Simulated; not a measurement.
# Ge: As on a Ge site, part 2 of 3

What does As on a Ge site do to the electrons of Ge? The defect is relaxed in a supercell and its densities are compared with the perfect crystal's.

DFT PBE, scalar-relativistic, plane waves, PAW. The steps go on from the part before.

## Step 3: Relaxing the defect cell

Atoms within 3.2 Å of the site are nudged at random by about 0.03 Å and given small starting moments, so that symmetry and spin can break.

Changes to input.yaml since step 2:

```diff
@@ -6,3 +6,3 @@
   atoms:
-    - { symbol: Ge, position: [0.698117, 0.364784, 0.0] }
+    - { symbol: As, position: [0.6938256591, 0.3628757827, -0.0027764152], spin: 0.5 }
     - { symbol: Ge, position: [0.198117, 0.864784, 0.0] }
@@ -31,3 +31,3 @@
     - { symbol: Ge, position: [0.385216, 0.051883, 0.0] }
-    - { symbol: Ge, position: [0.885216, 0.551883, 0.0] }
+    - { symbol: Ge, position: [0.8879475946, 0.5545743115, 0.0024924837], spin: 0.5 }
     - { symbol: Ge, position: [0.718549, 0.885216, 0.166667] }
@@ -42,6 +42,6 @@
     - { symbol: Ge, position: [0.551883, 0.71855, 0.833333] }
-    - { symbol: Ge, position: [0.801883, 0.135216, 0.0] }
+    - { symbol: Ge, position: [0.7986435995, 0.1391577189, -0.0023708366], spin: 0.5 }
     - { symbol: Ge, position: [0.301883, 0.635216, 0.0] }
     - { symbol: Ge, position: [0.135216, 0.968549, 0.166667] }
-    - { symbol: Ge, position: [0.635216, 0.468549, 0.166667] }
+    - { symbol: Ge, position: [0.6401640963, 0.4714721857, 0.1676972865], spin: 0.5 }
     - { symbol: Ge, position: [0.46855, 0.801883, 0.333333] }
@@ -52,4 +52,6 @@
     - { symbol: Ge, position: [0.635216, 0.968549, 0.666667] }
-    - { symbol: Ge, position: [0.46855, 0.301883, 0.833333] }
+    - { symbol: Ge, position: [0.4661251056, 0.3020383515, 0.8298813944], spin: 0.5 }
     - { symbol: Ge, position: [0.96855, 0.801883, 0.833333] }
+magnetization:
+  spin_polarized: true
 basis:
@@ -67,5 +69,10 @@
   stress: false
-  eigenvalues: true
+  eigenvalues: false
   bader: false
-  write_density: true
+  write_density: false
   volumetric_format: npy
+  populations: true
+relax:
+  adjacent_minimum: "off"
+  max_steps: 30
+  f_tol: 0.05
```

The run is started by

```sh
$ dft run input.yaml --threads 8 --pin off --max-ram 16384MiB --backend cpu --events-out ev --progress --plain --runs-dir out
```

Output:

```text
settings of this run that can trade accuracy for cost: output.eigenvalues: false. Do not mix this run's numbers with those of runs without the same settings; the input reference describes each key
Warning: RAYON_NUM_THREADS=8 ignored (pool sized by the plan → 8); use --threads N
Engine: dft, x86_64-unknown-linux-gnu
Pseudopotentials: kind: paw
Pseudopotential: As, paw, valence charge 15, recommended cutoff 420 eV (normal), As.paw
Pseudopotential: Ge, paw, valence charge 14, recommended cutoff 420 eV (normal), Ge.paw
Functional definition: PBE
  parameter kappa = 0.804
  parameter beta = 0.06672455060314922
  exchange = pbe_x(kappa = kappa, mu = beta*pi^2/3)
  correlation = pbe_c(beta = beta)
Crystal: 48 atoms, lattice volume = 1096.000 Å³
Basis set: ecut = 420 eV, 21365 PW (Γ), exchange–correlation on 128×128×192 points (8 copies of the dense FFT grid, shifted against one another)
Bands: 406, of which v1, the nominal top of the filled ones, is band 337 counted from 1 (336 counted from 0)
Symmetry: 1 space group operations
Space group: P1 (ITA 1), of the structure as read, at distance tolerance 1.0e-4 Å
Magnetic group: BNS 1.1 (UNI 1), of the structure as read, at distance tolerance 1.0e-4 Å
k-points: 8
Non-local potential: As, projectors of the file, l = 0: 2, l = 1: 2, l = 2: 3, l = 3: 1
Non-local potential: Ge, projectors of the file, l = 0: 2, l = 1: 2, l = 2: 3, l = 3: 1
PAW form: soft (Blöchl's): semilocal exchange-correlation on the pseudo side does not see the compensation charge
PAW one-centre angular grid: As, 590 points (default); XC on 64 Gauss nodes
PAW one-centre angular grid: Ge, 590 points (default); XC on 64 Gauss nodes
Initial density: superposition of atomic densities (chi_scale 0.1, normalization cell)
Starting moments: Σ|m| = 2.5 μB on 5 of 48 sites
Initial wavefunctions: pseudopotential atomic-orbital guess
Functional: x = pbe(κ = 0.804, μ = 0.2195149727645171), c = pbe(β = 0.06672455060314922)
iter 1 solved again at ethr=1.70e-3 eV; its pass at ethr=3.10e-3 eV (dr2=1.14e1 eV) is discarded
SCF iter   1: F=—  HF=-206719.470263 eV  |F-HF|=—  |Δ(HF+E_count)|=         —  Δρ=2.29e-2 (↑2.23e-2 ↓2.29e-2)  dr2=1.14e1  dr2_m=2.26e0  M=0.135 μB ∫|m|=0.241 μB  β_m=0.30  ethr=1.70e-3  ⟨swp⟩=3.1  Hψ=25702  notcnv=0
preconditioner: auto → Kerker (q_TF=auto, 2.515 Å⁻¹)  [metal: Δε(μ)=0.017 eV  Ē_g=22.267 eV  σ=0.050 eV  W_gap=0.19  n_scr=300 (ndim 8)  ℏωp=28.9 eV  f_vac=0.008  D(μ)=8.27/eV (n_scr^D=32)]
spin=Collinear: Kerker preconditioning applied to the charge; magnetization (m = ρ↑ − ρ↓) channel mixes plain (no charge-response kernel on spin).
SCF iter   2: F=—  HF=-206719.291995 eV  |F-HF|=—  |Δ(HF+E_count)|=   1.78e-1  Δρ=1.75e-2 (↑1.68e-2 ↓1.75e-2)  dr2=7.89e0  dr2_m=1.12e0  M=0.110 μB ∫|m|=0.193 μB  β_m=0.30  ethr=1.70e-3  ⟨swp⟩=1.0  Hψ=6496  notcnv=0
SCF iter   3: F=—  HF=-206718.166347 eV  |F-HF|=—  |Δ(HF+E_count)|=    1.13e0  Δρ=8.14e-3 (↑8.00e-3 ↓8.14e-3)  dr2=6.46e-1  dr2_m=5.57e-1  M=0.097 μB ∫|m|=0.164 μB  β_m=0.30  ethr=1.17e-3  ⟨swp⟩=3.9  Hψ=9850  notcnv=0  defer=35
SCF iter   4: F=—  HF=-206718.238318 eV  |F-HF|=—  |Δ(HF+E_count)|=   7.20e-2  Δρ=5.84e-3 (↑5.84e-3 ↓5.69e-3)  dr2=3.40e-1  dr2_m=2.75e-1  M=0.076 μB ∫|m|=0.130 μB  β_m=0.30  ethr=9.60e-5  ⟨swp⟩=3.0  Hψ=12211  notcnv=0  defer=401
SCF iter   5: F=—  HF=-206718.384746 eV  |F-HF|=—  |Δ(HF+E_count)|=   1.46e-1  Δρ=3.90e-3 (↑3.90e-3 ↓3.66e-3)  dr2=4.31e-2  dr2_m=1.36e-1  M=0.060 μB ∫|m|=0.104 μB  β_m=0.30  ethr=5.06e-5  ⟨swp⟩=2.5  Hψ=11944  notcnv=0  defer=401
SCF iter   6: F=—  HF=-206718.410296 eV  |F-HF|=—  |Δ(HF+E_count)|=   2.56e-2  Δρ=2.69e-3 (↑2.58e-3 ↓2.69e-3)  dr2=9.02e-3  dr2_m=6.77e-2  M=0.047 μB ∫|m|=0.083 μB  β_m=0.30  ethr=6.40e-6  ⟨swp⟩=2.0  Hψ=12021  notcnv=0  defer=500
SCF iter   7: F=—  HF=-206718.425509 eV  |F-HF|=—  |Δ(HF+E_count)|=   1.52e-2  Δρ=1.94e-3 (↑1.78e-3 ↓1.94e-3)  dr2=4.11e-3  dr2_m=3.36e-2  M=0.037 μB ∫|m|=0.067 μB  β_m=0.30  ethr=1.34e-6  ⟨swp⟩=2.5  Hψ=11392  notcnv=0  defer=500
Mixer restart at iter 7: flushing history
spin-set hold released at iteration 7 (site moments contracting): the magnetisation degrees of freedom join the quasi-Newton model from the next iteration; the mixer history was flushed
SCF iter   8: F=—  HF=-206718.428996 eV  |F-HF|=—  |Δ(HF+E_count)|=   3.49e-3  Δρ=1.35e-3 (↑1.27e-3 ↓1.35e-3)  dr2=3.12e-3  dr2_m=1.67e-2  M=0.030 μB ∫|m|=0.054 μB  β_m=0.65  ethr=6.10e-7  ⟨swp⟩=2.6  Hψ=11075  notcnv=0  defer=500
SCF iter   9: F=—  HF=-206718.435204 eV  |F-HF|=—  |Δ(HF+E_count)|=   6.21e-3  Δρ=9.60e-5 (↑9.31e-5 ↓9.60e-5)  dr2=9.72e-4  dr2_m=9.36e-6  M=0.007 μB ∫|m|=0.015 μB  β_m=0.60  ethr=4.64e-7  ⟨swp⟩=2.0  Hψ=9244  notcnv=0  defer=500
SCF iter  10: F=—  HF=-206718.435408 eV  |F-HF|=—  |Δ(HF+E_count)|=   2.04e-4  Δρ=5.92e-5 (↑5.92e-5 ↓5.78e-5)  dr2=6.75e-4  dr2_m=3.90e-6  M=0.005 μB ∫|m|=0.010 μB  β_m=0.80  ethr=1.44e-7  ⟨swp⟩=2.0  Hψ=10812  notcnv=0  defer=500
SCF iter  11: F=—  HF=-206718.435813 eV  |F-HF|=—  |Δ(HF+E_count)|=   4.05e-4  Δρ=1.95e-5 (↑1.95e-5 ↓1.95e-5)  dr2=1.58e-4  dr2_m=2.37e-8  M=0.000 μB ∫|m|=0.000 μB  β_m=0.90  ethr=1.00e-7  ⟨swp⟩=2.0  Hψ=7376  notcnv=0  defer=503
SCF iter  12: F=-206718.435810 eV  HF=-206718.435822 eV  |F-HF|=1.20e-5  |Δ(HF+E_count)|=   9.36e-6  Δρ=8.86e-6 (↑8.64e-6 ↓8.86e-6)  dr2=2.07e-5  dr2_m=1.39e-7  M=-0.001 μB ∫|m|=0.002 μB  ethr=9.29e-9  ⟨swp⟩=1.6  Hψ=17065  notcnv=0
WARN: the starting moments were not kept: the SCF closed with an absolute magnetisation of 2.3e-3 μB, where they sum to 2.5 μB in size (5 sites). That is at most 0.1 of that sum. Measured as dr2_m measures the in/out step, that magnetisation stands 4.2e-8 eV from none, at or under the dr2_threshold of 6.3e-5 eV: it is no larger than a step whose dr2_m would equal this threshold. The system may hold no moment; this SCF shows only that its start led to no more than that. To try another start: raise the starting moments (crystal.atoms[].spin, magnetization.per_species, magnetization.initial_magnetization, or on a non-collinear deck that types none of these the spinor_matrix: blocks that start its atoms; where the total moment is fixed, keep their sum and leave initial_magnetization as it is; typed ones take the place of any that the run laid by itself, positive ones on a crystal's lanthanoids without a Hubbard term where scf.initial_density.shell_occupations: [] is typed) or, if the notice of its spin-set hold's release reads "site moments contracting" or "site moments show no strong build", lengthen the hold (scf.mixing.spin_hold: { on: { confirm: 4 } }). Each may lead to a state that holds a moment. A second SCF, from the converged charge density, with the starting moments and any scf.initial_density.shell_occupations laid on it anew, would have followed, and was not run: the deck does not ask for one (magnetization.retry_lost_moments is false, the default). To let it run, set magnetization.retry_lost_moments: true and run the deck again, where that key's refused combinations let it; where memory then withholds it, that run's warning says so.
SCF 1 converged in 12 iterations: F = -206718.435810 eV  dr2 = 2.07e-5
relax step   1: F+E_penalty+E_count = -206718.43581032 eV  Δ(F+E_penalty+E_count) = +0.000e0 eV  max|allowed force component| = 7.007e-1 eV/Å  Δτ_max = 0.0000 Å  (12 SCF iters, dr2 threshold 6.25e-5 eV, accepted)
[... 15 lines left out ...]
relax step   2: F+E_penalty+E_count = -206718.53978676 eV  Δ(F+E_penalty+E_count) = -1.040e-1 eV  max|allowed force component| = 1.033e-1 eV/Å  Δτ_max = 0.0968 Å  (6 SCF iters, dr2 threshold 3.07e-5 eV, accepted)
[... 12 lines left out ...]
relax step   3: F+E_penalty+E_count = -206718.54368005 eV  Δ(F+E_penalty+E_count) = -3.893e-3 eV  max|allowed force component| = 2.025e-2 eV/Å  Δτ_max = 0.0094 Å  (7 SCF iters, accepted)
SCF converged after 7 iterations
Magnetization: -0.0000 μB (336.5000 up, 336.5000 down)
Absolute magnetization: 0.0001 μB (∫|ρ↑−ρ↓|, with the PAW one-centre terms)
Spin contamination: 0.0000 ħ² per cell (⟨S²⟩ above its minimum at these occupations)
Per-site moments (μB) at R_I (Å): [(-8.902660364647026e-8, 1.0303742340537017), (-8.45431790770794e-8, 1.0097154008332734), (-9.86009121075216e-8, 1.0100726737814845), (-2.1138241017054896e-7, 1.010528684574181), (-4.665672525063631e-7, 1.0114511521841938), (1.7595770426476818e-7, 1.009948856706439), (-3.144429143211269e-7, 1.009100776404417), (-3.045844418963093e-7, 1.0090461738559402), (-4.43551455603465e-7, 1.0116040989084782), (5.3406574954891555e-8, 1.0099115578680826), (4.0887027362930436e-8, 1.0103104630829098), (-1.8153097449812022e-7, 1.0106072048970995), (2.8216531296882075e-7, 1.0094787613517897), (1.3691065137548434e-7, 1.010565558859827), (1.6055472230985373e-7, 1.0100473821473765), (-3.345021814729397e-8, 1.0085104648888834), (-5.396851481958623e-8, 1.0086806735469245), (-4.068836775252806e-8, 1.010255698631547), (6.2426363224847674e-9, 1.009030446603615), (-5.468724490000933e-9, 1.008955738230741), (-4.1774214938045045e-8, 1.008683988808364), (-4.367596110711402e-8, 1.010179594687401), (-5.673936674474278e-8, 1.0087080289693282), (6.252203928146179e-8, 1.0099088558974203), (-1.7870041496159082e-7, 1.010565558859827), (-1.4264230403755722e-6, 1.0094787613517897), (8.726842246281009e-8, 1.0085104648888834), (4.041512218759059e-8, 1.009654057144898), (-2.4469206322155224e-9, 1.0107317635557624), (-5.110635893224041e-8, 1.0086806735469245), (-3.5274779037847836e-8, 1.008955738230741), (-4.100824433128133e-8, 1.009030446603615), (2.4628372820591378e-8, 1.010710968442706), (-5.400925270936665e-8, 1.008683988808364), (5.376940517750157e-8, 1.0096340710661176), (5.714365271726753e-8, 1.0087080289693282), (-1.5637910059425504e-6, 1.0100726737814845), (-4.6548700940549434e-7, 1.0108378179280701), (-7.825202456258757e-8, 1.0097154008332734), (-1.232472420504988e-6, 1.010528684574181), (-2.480914638090386e-7, 1.0100196262187264), (-2.037143574764271e-7, 1.009948856706439), (-2.511065340589375e-7, 1.009100776404417), (-2.4839446153030695e-7, 1.0090461738559402), (-2.963592363334246e-7, 1.0100567487812593), (-1.834214175127761e-7, 1.0099115578680826), (-1.3768474973009922e-6, 1.0103104630829098), (-5.149782456678672e-8, 1.0097225337730895)]
Free energy (F): -206718.543680 eV
Harris-Foulkes:  -206718.543680 eV  (|F-HF|=3.67e-9)
Internal energy: -206718.533740 eV  (E = F + TS)
E sigma→0 (E₀):  -206718.538710 eV
Entropy (-TS):   -0.009940 eV (-0.207 meV/atom)
Fermi energy:    8.920074 eV
--- Per-component energies (eV) ---
  E_band       = -7323.795078
  E_kinetic    = 5344.890856
  E_local      = -118414.145686  (includes V_loc(G=0)·N_el)
  E_nonlocal   = 18999.779024
  E_hartree    = 52168.027410
  E_xc         = -3632.848631
  E_vxc        = -3118.287985  (∫ρ·V_xc dr)
  E_paw        = -96767.058640  (= ΣΔE_a)
  E_vpaw       = -14472.103074  (= ΣTr[D̂ρ^β])
  E_aug_tail   = 0.016908  (compensation charges beyond the density's cutoff)
  E_ewald      = -64417.194982
  E_smearing   = -0.009940  (= −TS)
  E_closure    = -0.000000  (closes the sum)
  Σ components = -206718.543680   (vs F -206718.543680, Δ=0.00e0)
--- Forces (eV/Å), atoms counted from 1 ---
  atom   1  As     0.00936923    -0.00213890    -0.00418709
  atom   2  Ge    -0.00049669    -0.00070183     0.00316712
  atom   3  Ge    -0.00163188     0.00897860     0.00377933
  atom   4  Ge    -0.00413626     0.00495683    -0.00308864
  atom   5  Ge     0.00482787     0.00037378    -0.00487684
  atom   6  Ge     0.00237241    -0.00620956     0.00422105
  atom   7  Ge    -0.00159996     0.00699362     0.00196552
  atom   8  Ge    -0.00452610    -0.00098107     0.00233690
  atom   9  Ge     0.00361366     0.00270959    -0.00689756
  atom  10  Ge     0.00376489    -0.00261330     0.00583854
  atom  11  Ge    -0.00330878     0.00005592    -0.00237003
  atom  12  Ge     0.00041423    -0.00012795     0.00011607
  atom  13  Ge     0.00063085     0.00099106    -0.00305950
  atom  14  Ge    -0.00162612     0.00045176     0.00362503
  atom  15  Ge    -0.00413332    -0.00254324    -0.00735937
  atom  16  Ge    -0.00529945    -0.00097368     0.00338041
  atom  17  Ge     0.00080861    -0.00091553    -0.00425516
  atom  18  Ge    -0.00073111    -0.00153852    -0.00131943
  atom  19  Ge    -0.00049679     0.00073406    -0.00129782
  atom  20  Ge    -0.00267107    -0.00071022     0.00072203
  atom  21  Ge     0.00195567     0.00209521    -0.00315380
  atom  22  Ge     0.00024625    -0.00067680    -0.00042146
  atom  23  Ge     0.00061454    -0.00124368     0.00263734
  atom  24  Ge    -0.00282255     0.00279981    -0.00030484
  atom  25  Ge     0.00119002     0.00068995     0.01159794
  atom  26  Ge     0.00492941    -0.00181305    -0.01428525
  atom  27  Ge    -0.00192665    -0.00360992    -0.00088409
  atom  28  Ge     0.00150679    -0.00187097     0.00009560
  atom  29  Ge    -0.00238059    -0.00143305     0.00484061
  atom  30  Ge     0.00152917    -0.00198757    -0.00126632
  atom  31  Ge     0.00102356    -0.00333446     0.00229543
  atom  32  Ge     0.00405972     0.00074473     0.00266865
  atom  33  Ge     0.00055341     0.00235909     0.00562382
  atom  34  Ge     0.00071903    -0.00236448    -0.00275500
  atom  35  Ge     0.00247184     0.00071616     0.00215107
  atom  36  Ge     0.00155336     0.00316500     0.00081833
  atom  37  Ge    -0.02025196     0.00151149    -0.00582213
  atom  38  Ge     0.00075118    -0.00151475    -0.00584855
  atom  39  Ge     0.00602209     0.00367419     0.00264719
  atom  40  Ge     0.00326366    -0.00083499     0.01077790
  atom  41  Ge    -0.00544169     0.00009605     0.00424636
  atom  42  Ge     0.00261572    -0.00512156    -0.00779919
  atom  43  Ge    -0.00250098    -0.00162970     0.00238253
  atom  44  Ge     0.00123000     0.00323083    -0.00220831
  atom  45  Ge    -0.00284123     0.00381581     0.00411661
  atom  46  Ge     0.00419342    -0.00058926    -0.00738629
  atom  47  Ge     0.00171101     0.00197806     0.00580285
  atom  48  Ge     0.00088194    -0.00564914    -0.00098506
  max |Σ_I F_I| component: 2.25e-5 eV/Å
--- Relaxed structure (3 steps of the walk, 3 accepted, 0 SCFs on fresh bases) ---
  F+E_penalty+E_count = -206718.54368005 eV   max|allowed force component| = 2.025e-2 eV/Å
  atoms:
    - { symbol: As, position: [0.6974905353700296, 0.3644528456652306, -0.0002495208007783911] }
    - { symbol: Ge, position: [0.19732117924031195, 0.865400400496132, -0.00012978841864316748] }
    - { symbol: Ge, position: [0.032761508162855224, 0.19955557956386222, 0.168102356485751] }
    - { symbol: Ge, position: [0.5303578149944346, 0.6997549062009051, 0.16564936738356872] }
    - { symbol: Ge, position: [0.36391029306086087, 0.030434256105788274, 0.333044233852967] }
    - { symbol: Ge, position: [0.8674835034714896, 0.5319922516348745, 0.3340620842113966] }
    - { symbol: Ge, position: [0.6984157968076465, 0.8645363634024611, 0.49941364128695687] }
    - { symbol: Ge, position: [0.19894947304426516, 0.36491151259914556, 0.5003710853924389] }
    - { symbol: Ge, position: [0.030587400116023157, 0.6971722853110875, 0.6663683135273241] }
    - { symbol: Ge, position: [0.5333145243309624, 0.1977973573897503, 0.6657568420720673] }
    - { symbol: Ge, position: [0.3645899480419613, 0.534077801394351, 0.8341308932877112] }
    - { symbol: Ge, position: [0.8645807475537792, 0.031208935892866475, 0.8317062401465987] }
    - { symbol: Ge, position: [0.1141693000738441, 0.44549227617052634, -0.00011828554253122403] }
    - { symbol: Ge, position: [0.6141545612031842, 0.9484159897804304, -0.00011735213169930536] }
    - { symbol: Ge, position: [0.4482199956485756, 0.28109791179959875, 0.16713485561538585] }
    - { symbol: Ge, position: [0.9471070768718968, 0.7823432492360501, 0.16788405981141072] }
    - { symbol: Ge, position: [0.7808501006350212, 0.11500138585599001, 0.3339009828687745] }
    - { symbol: Ge, position: [0.2825245726359641, 0.6153170876264586, 0.33365268858975483] }
    - { symbol: Ge, position: [0.11524535692905732, 0.9492186983981945, 0.5007061929888605] }
    - { symbol: Ge, position: [0.6142990955707563, 0.4483383776097024, 0.49924274177066247] }
    - { symbol: Ge, position: [0.4468185583374918, 0.7809711144661677, 0.6659057467844378] }
    - { symbol: Ge, position: [0.9487712510516668, 0.28153656882251515, 0.6661148708391261] }
    - { symbol: Ge, position: [0.7794335487745595, 0.6144532178647759, 0.8320833224469704] }
    - { symbol: Ge, position: [0.2808434989235588, 0.11388071949012707, 0.832828954146957] }
    - { symbol: Ge, position: [0.3850648158606884, 0.052425192501934115, -2.4730909042744442e-5] }
    - { symbol: Ge, position: [0.8885030874585093, 0.5556516944541539, -2.118794690816883e-5] }
    - { symbol: Ge, position: [0.7184469668386768, 0.8866242394655217, 0.16687758372694889] }
    - { symbol: Ge, position: [0.21967635619052767, 0.38581788976185283, 0.16743201491254278] }
    - { symbol: Ge, position: [0.05368271715052325, 0.719663375113736, 0.3342454973181216] }
    - { symbol: Ge, position: [0.5516976287132304, 0.2179917611987221, 0.3336543691846566] }
    - { symbol: Ge, position: [0.38542586009885754, 0.5516367386015496, 0.4997938866919799] }
    - { symbol: Ge, position: [0.885631683932739, 0.05170811027051997, 0.49998405164675] }
    - { symbol: Ge, position: [0.719422503606288, 0.38534526270353764, 0.6657332341857354] }
    - { symbol: Ge, position: [0.21801851136391073, 0.8843686236105704, 0.666262434810865] }
    - { symbol: Ge, position: [0.05196233082193741, 0.21824614067850712, 0.8323300706118095] }
    - { symbol: Ge, position: [0.5516046113813965, 0.7195876117184689, 0.8329174757591111] }
    - { symbol: Ge, position: [0.8051482811304855, 0.13169812087257954, -4.133588327118187e-5] }
    - { symbol: Ge, position: [0.29953285952453346, 0.6353464142728884, -9.349520479448592e-5] }
    - { symbol: Ge, position: [0.1338936373207198, 0.9683120071560716, 0.16595230756768437] }
    - { symbol: Ge, position: [0.634660362155751, 0.47202278092504696, 0.17016577349602774] }
    - { symbol: Ge, position: [0.46908775616317167, 0.8016769523369627, 0.33314234075000065] }
    - { symbol: Ge, position: [0.9685939591837802, 0.30166804534625635, 0.334145065227455] }
    - { symbol: Ge, position: [0.8011804260162055, 0.6351853175692652, 0.4992752459106663] }
    - { symbol: Ge, position: [0.3020495608786662, 0.13576795755097446, 0.500346293147297] }
    - { symbol: Ge, position: [0.13582941125384093, 0.4684410645400122, 0.6666108496911965] }
    - { symbol: Ge, position: [0.6343451988514248, 0.9674101323633881, 0.6657050613378915] }
    - { symbol: Ge, position: [0.46405469933427557, 0.3016992235917986, 0.8294580658155728] }
    - { symbol: Ge, position: [0.9680111890196648, 0.8021476009186899, 0.8336285143362356] }
--- Löwdin populations: 48 sites ---
  site symbol       q [e]    m [muB]
     0     As     14.9505     0.0000
     1     Ge     13.9795    -0.0000
     2     Ge     13.9829    -0.0000
     3     Ge     13.9835    -0.0000
     4     Ge     13.9898    -0.0000
     5     Ge     13.9828     0.0000
     6     Ge     13.9808    -0.0000
     7     Ge     13.9808    -0.0000
     8     Ge     13.9898    -0.0000
     9     Ge     13.9828     0.0000
    10     Ge     13.9835    -0.0000
    11     Ge     13.9830    -0.0000
    12     Ge     13.9858     0.0000
    13     Ge     13.9868     0.0000
    14     Ge     13.9863     0.0000
    15     Ge     13.9846    -0.0000
    16     Ge     13.9835    -0.0000
    17     Ge     13.9830    -0.0000
    18     Ge     13.9817    -0.0000
    19     Ge     13.9816    -0.0000
    20     Ge     13.9835    -0.0000
    21     Ge     13.9830    -0.0000
    22     Ge     13.9847    -0.0000
    23     Ge     13.9863    -0.0000
    24     Ge     13.9834    -0.0000
    25     Ge     13.9437    -0.0000
    26     Ge     13.9805    -0.0000
    27     Ge     13.9807    -0.0000
    28     Ge     13.9830    -0.0000
    29     Ge     13.9822    -0.0000
    30     Ge     13.9811    -0.0000
    31     Ge     13.9811    -0.0000
    32     Ge     13.9830     0.0000
    33     Ge     13.9822    -0.0000
    34     Ge     13.9807    -0.0000
    35     Ge     13.9805    -0.0000
    36     Ge     13.9472    -0.0000
    37     Ge     13.9838    -0.0000
    38     Ge     13.9818    -0.0000
    39     Ge     13.9468    -0.0000
    40     Ge     13.9820    -0.0000
    41     Ge     13.9841    -0.0000
    42     Ge     13.9835    -0.0000
    43     Ge     13.9836    -0.0000
    44     Ge     13.9820    -0.0000
    45     Ge     13.9841    -0.0000
    46     Ge     13.9467    -0.0000
    47     Ge     13.9818    -0.0000
  spilling = 0.001471 (of n_electrons = 673.000000)
settings of this run that can trade accuracy for cost: output.eigenvalues: false. Do not mix this run's numbers with those of runs without the same settings; the input reference describes each key
```

It took 99 s on 8 threads of AMD EPYC 9R45 (Zen 5), shared host; peak memory 12 GiB.

| step | energy from step 1 (eV) | largest force component (eV/Å) |
| --- | --- | --- |
| 1 | 0.000 | 0.701 |
| 2 | -0.104 | 0.103 |
| 3 | -0.108 | 0.020 |

(Continued in part 3 of 3.)
